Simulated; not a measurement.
**LuAgO2 (R-3m): relaxation of cell and ions**

What cell does LuAgO2 (R-3m) relax to? Aim: a relaxation of cell and ions, for LuAgO2 (R-3m), run from a script.

Program: the Python package of the program. Level of theory: DFT r2SCAN, plane waves, PAW. These are calculated values, not measurements.

## (1) Starting point

Symmetry: R-3m, No. 166, trigonal system. The conventional cell has a = 3.374 Å, b = 3.374 Å, c = 18.590 Å, α = 90.00°, β = 90.00°, γ = 120.00°. Lu (site symmetry -3m) is surrounded by 6 O at 2.20 Å. Ag (site symmetry -3m) has 2 O at 2.07 Å as nearest neighbours. O (site symmetry 3m) is surrounded by 1 Ag at 2.07 Å and 3 Lu at 2.20 Å.

POSCAR_luago2, read by the script:

```text
LuAgO2
1.0
   1.68680214    0.97387567    6.19663095
  -1.68680214    0.97387567    6.19663095
   0.00000000   -1.94775134    6.19663095
Lu Ag O
1 1 2
Direct
   0.50000000    0.50000000    0.50000000
   0.00000000    0.00000000    0.00000000
   0.88889974    0.88889974    0.88889974
   0.11110026    0.11110026    0.11110026
```

## (2) The code

The input, vcrelax_luago2.py:

```python
'''Cell relaxation of LuAgO2.'''

import json
import warnings

import dft
from ase.data import atomic_numbers
from ase.io import read
import matplotlib.pyplot as plt
import numpy as np
import spglib

def edges_and_angles(cell):
    cell = np.asarray(cell)
    a, b, c = np.linalg.norm(cell, axis=1)
    cosines = cell[1] @ cell[2] / (b * c), cell[0] @ cell[2] / (a * c), cell[0] @ cell[1] / (a * b)
    return (a, b, c, *np.degrees(np.arccos(cosines)))

warnings.simplefilter('ignore', dft.DeckWarning)

atoms = read('POSCAR_luago2', format='vasp')
structure = dft.Crystal.from_ase(atoms)

# every cell quantity that the symmetry leaves free
base = structure.calculation()
base = base.scf(tolerance=1e-07)
base = base.occupations('Fixed')
base = base.functional(dft.Functional.R2SCAN)
base = base.kpoints(spacing=0.4)
base = base.relax(force_tolerance=0.01, cell=True)
res = base.run(events_out='events.ndjson')
with open('events.ndjson') as stream:
    events = [json.loads(line) for line in stream]
steps = [e['data'] for e in events if e['event'] == 'relax_step']
r = res.report
print('step   energy (eV)     max comp. (eV/A)   P (GPa)  SCF')
for s in steps:
    print(f'{s["step"]:4d} {s["lagrangian_ev"]:15.5f} {s["allowed_force_max_ev_ang"]:12.4f} {s["pressure_gpa"]:10.3f} {s["n_scf"]:5d}')

first, last = steps[0], steps[-1]
symbols = [site.symbol for site in res.lattice.sites]
print(f'energy gained {first["lagrangian_ev"] - last["lagrangian_ev"]:.4f} eV in {len(steps) - 1} steps')
for label, vectors in (('before', first['cell_ang']), ('after', res.lattice.cell_ang)):
    print(label, 'a b c (A) {:.4f} {:.4f} {:.4f}  angles {:.2f} {:.2f} {:.2f}'.format(*edges_and_angles(vectors)), f' V = {abs(np.linalg.det(vectors)):.3f} A^3')
print('final stress xx yy zz (GPa, compression positive):', np.round(np.diag(r['stress_gpa']), 3) + 0.0)

fractions = [site.position_frac for site in res.lattice.sites]
numbers = [atomic_numbers[s] for s in symbols]
for tolerance in (1e-3, 1e-2, 1e-1):
    print(f'space group at {tolerance} A:', spglib.get_spacegroup((res.lattice.cell_ang, fractions, numbers), symprec=tolerance))

fig, (top, bottom) = plt.subplots(2, 1, sharex=True, figsize=(4.5, 4))
top.plot([s['lagrangian_ev'] - last['lagrangian_ev'] for s in steps], 'o-')
top.set_ylabel('E - E(final) (eV)')
bottom.semilogy([max(s['allowed_force_max_ev_ang'], 1e-6) for s in steps], 's-')
bottom.set(xlabel='step', ylabel='largest force (eV/A)')
fig.tight_layout()
fig.savefig('relax.png', dpi=100)

print('atom   start x y z (A)              end x y z (A)')
for symbol, a, b in zip(symbols, first['positions_ang'], last['positions_ang']):
    print(f'{symbol:3s}', ' '.join(f'{v:8.4f}' for v in a), '  ', ' '.join(f'{v:8.4f}' for v in b))

print(f'free energy      {r["free_energy_ev"]:.5f} eV')
print(f'per atom         {r["free_energy_ev"] / len(res.lattice.sites):.5f} eV')
print(f'SCF iterations   {r["n_iterations"]}  (converged: {r["converged"]})')
```

## (3) The input behind the calls

The package turns the script's settings into the engine's input:

```yaml
crystal:
  lattice:
    - [1.68680214, 0.97387567, 6.19663095]
    - [-1.68680214, 0.97387567, 6.19663095]
    - [0.0, -1.94775134, 6.19663095]
  atoms:
    - { symbol: Lu, position: [0.5, 0.5, 0.5] }
    - { symbol: Ag, position: [0.0, 0.0, 0.0] }
    - { symbol: O, position: [0.8888997400000002, 0.8888997400000002, 0.8888997400000002] }
    - { symbol: O, position: [0.11110026, 0.11110025999999999, 0.11110025999999999] }
kpoints:
  mp_grid:
    kspacing: 0.4
hamiltonian:
  xc: r2scan
scf:
  convergence:
    dr2_threshold: 1.0e-07
  occupations:
    method: fixed
relax:
  f_tol: 0.01
  cell: {}
```

## (4) The run

The run is started by

```bash
> python vcrelax_luago2.py
```

The program printed:

```text
step   energy (eV)     max comp. (eV/A)   P (GPa)  SCF
   1    -23489.50441       0.3156      3.016     8
   2    -23489.51783       0.1093     -0.550     9
   3    -23489.51879       0.0119     -0.061     6
   4    -23489.51886       0.0042     -0.023     4
   5    -23489.51964       0.0041     -0.026     4
energy gained 0.0152 eV in 4 steps
before a b c (A) 6.4955 6.4955 6.4955  angles 30.10 30.10 30.10  V = 61.077 A^3
after a b c (A) 6.5341 6.5341 6.5341  angles 30.17 30.17 30.17  V = 62.411 A^3
final stress xx yy zz (GPa, compression positive): [-0.041 -0.041  0.006]
space group at 0.001 A: R-3m (166)
space group at 0.01 A: R-3m (166)
space group at 0.1 A: R-3m (166)
atom   start x y z (A)              end x y z (A)
Lu    0.0000   0.0000   9.2949      0.0000  -0.0000   9.3483
Ag    0.0000   0.0000   0.0000     -0.0000   0.0000   0.0000
O     0.0000   0.0000  16.5246      0.0000  -0.0000  16.6285
O     0.0000   0.0000   2.0653      0.0000   0.0000   2.0681
free energy      -23489.51964 eV
per atom         -5872.37991 eV
SCF iterations   4  (converged: True)
```

It took 39 s on 1 thread of Arm Neoverse V2, shared host; peak memory 0.68 GiB.

Lines on the test bed's own set-up are left out of the output.

A comment line of the script is reworded here; the code is as run.

## (5) What the engine kept of the run

From the engine's report, whether the script printed it or not:

```
                                                                  item         value
                                                     SCF cycles in all            31
                                                       k-points solved            32
                                                           plane waves          1571
                                                                 bands            34
                                                     valence electrons            56
                                                      free energy (eV)  -23489.51964
                                                      Fermi level (eV)        10.708
lowest empty less highest filled level on the mesh, by band count (eV)         2.477
                              pressure (GPa; positive when compressed)         -0.03
```

## (6) Path of the relaxation

Step by step:

| step | E - E(step 1) (eV/cell) | largest force component (eV/Å) | pressure (GPa) | volume (Å³) |
| --- | --- | --- | --- | --- |
| 1 | 0.0000 | 0.3156 | 3.02 | 61.08 |
| 2 | -0.0134 | 0.1093 | -0.55 | 62.61 |
| 3 | -0.0144 | 0.0119 | -0.06 | 62.45 |
| 4 | -0.0144 | 0.0042 | -0.02 | 62.41 |
| 5 | -0.0152 | 0.0041 | -0.03 | 62.41 |

Step 1 is the start. Step 5 repeats the geometry before it on a plane-wave basis chosen anew for that cell, so its energy need not be comparable with the rows above.

Lengths and angles in the start's conventional setting:

|  | before | after | change |
| --- | --- | --- | --- |
| a (Å) | 3.374 | 3.401 | +0.8 % |
| b (Å) | 3.374 | 3.401 | +0.8 % |
| c (Å) | 18.590 | 18.697 | +0.6 % |
| volume (Å³/atom) | 15.27 | 15.60 | +2.2 % |
| shortest distance (Å) | 2.065 | 2.068 | +0.1 % |
| space group (0.01 Å) | R-3m | R-3m | same |

Forces and stress were held to the start's 12 operations: a distortion of lower symmetry was not tested.

## (7) What came out

| quantity | value |
| --- | --- |
| free energy | -23489.5196 eV (-5872.3799 eV/atom) |
| moves of the relaxation | 3 |
| energy gained (ahead of the last change of basis) | 3.6 meV/atom |
| last largest force component | 0.0041 eV/Å |
| relaxed conventional cell | a = 3.401 Å, b = 3.401 Å, c = 18.697 Å, α = 90.00°, β = 90.00°, γ = 120.00° |
| space group at the end | R-3m |

Over 3 moves the cell grew by 2.2 % in volume, and the space group stayed R-3m. What to keep in mind:
- Energies along a relaxation are free energies. Rows at an unchanged volume are solved on a plane-wave basis chosen afresh for that cell, so the energy jumps there and such rows are no steps of the walk.
- The program warned that this SCF threshold is loose for forces or stresses.
- Edges and angles that the script prints are those of the cell as typed, here a primitive one.
- This cell is a computed structure, which may not be the phase found in nature.
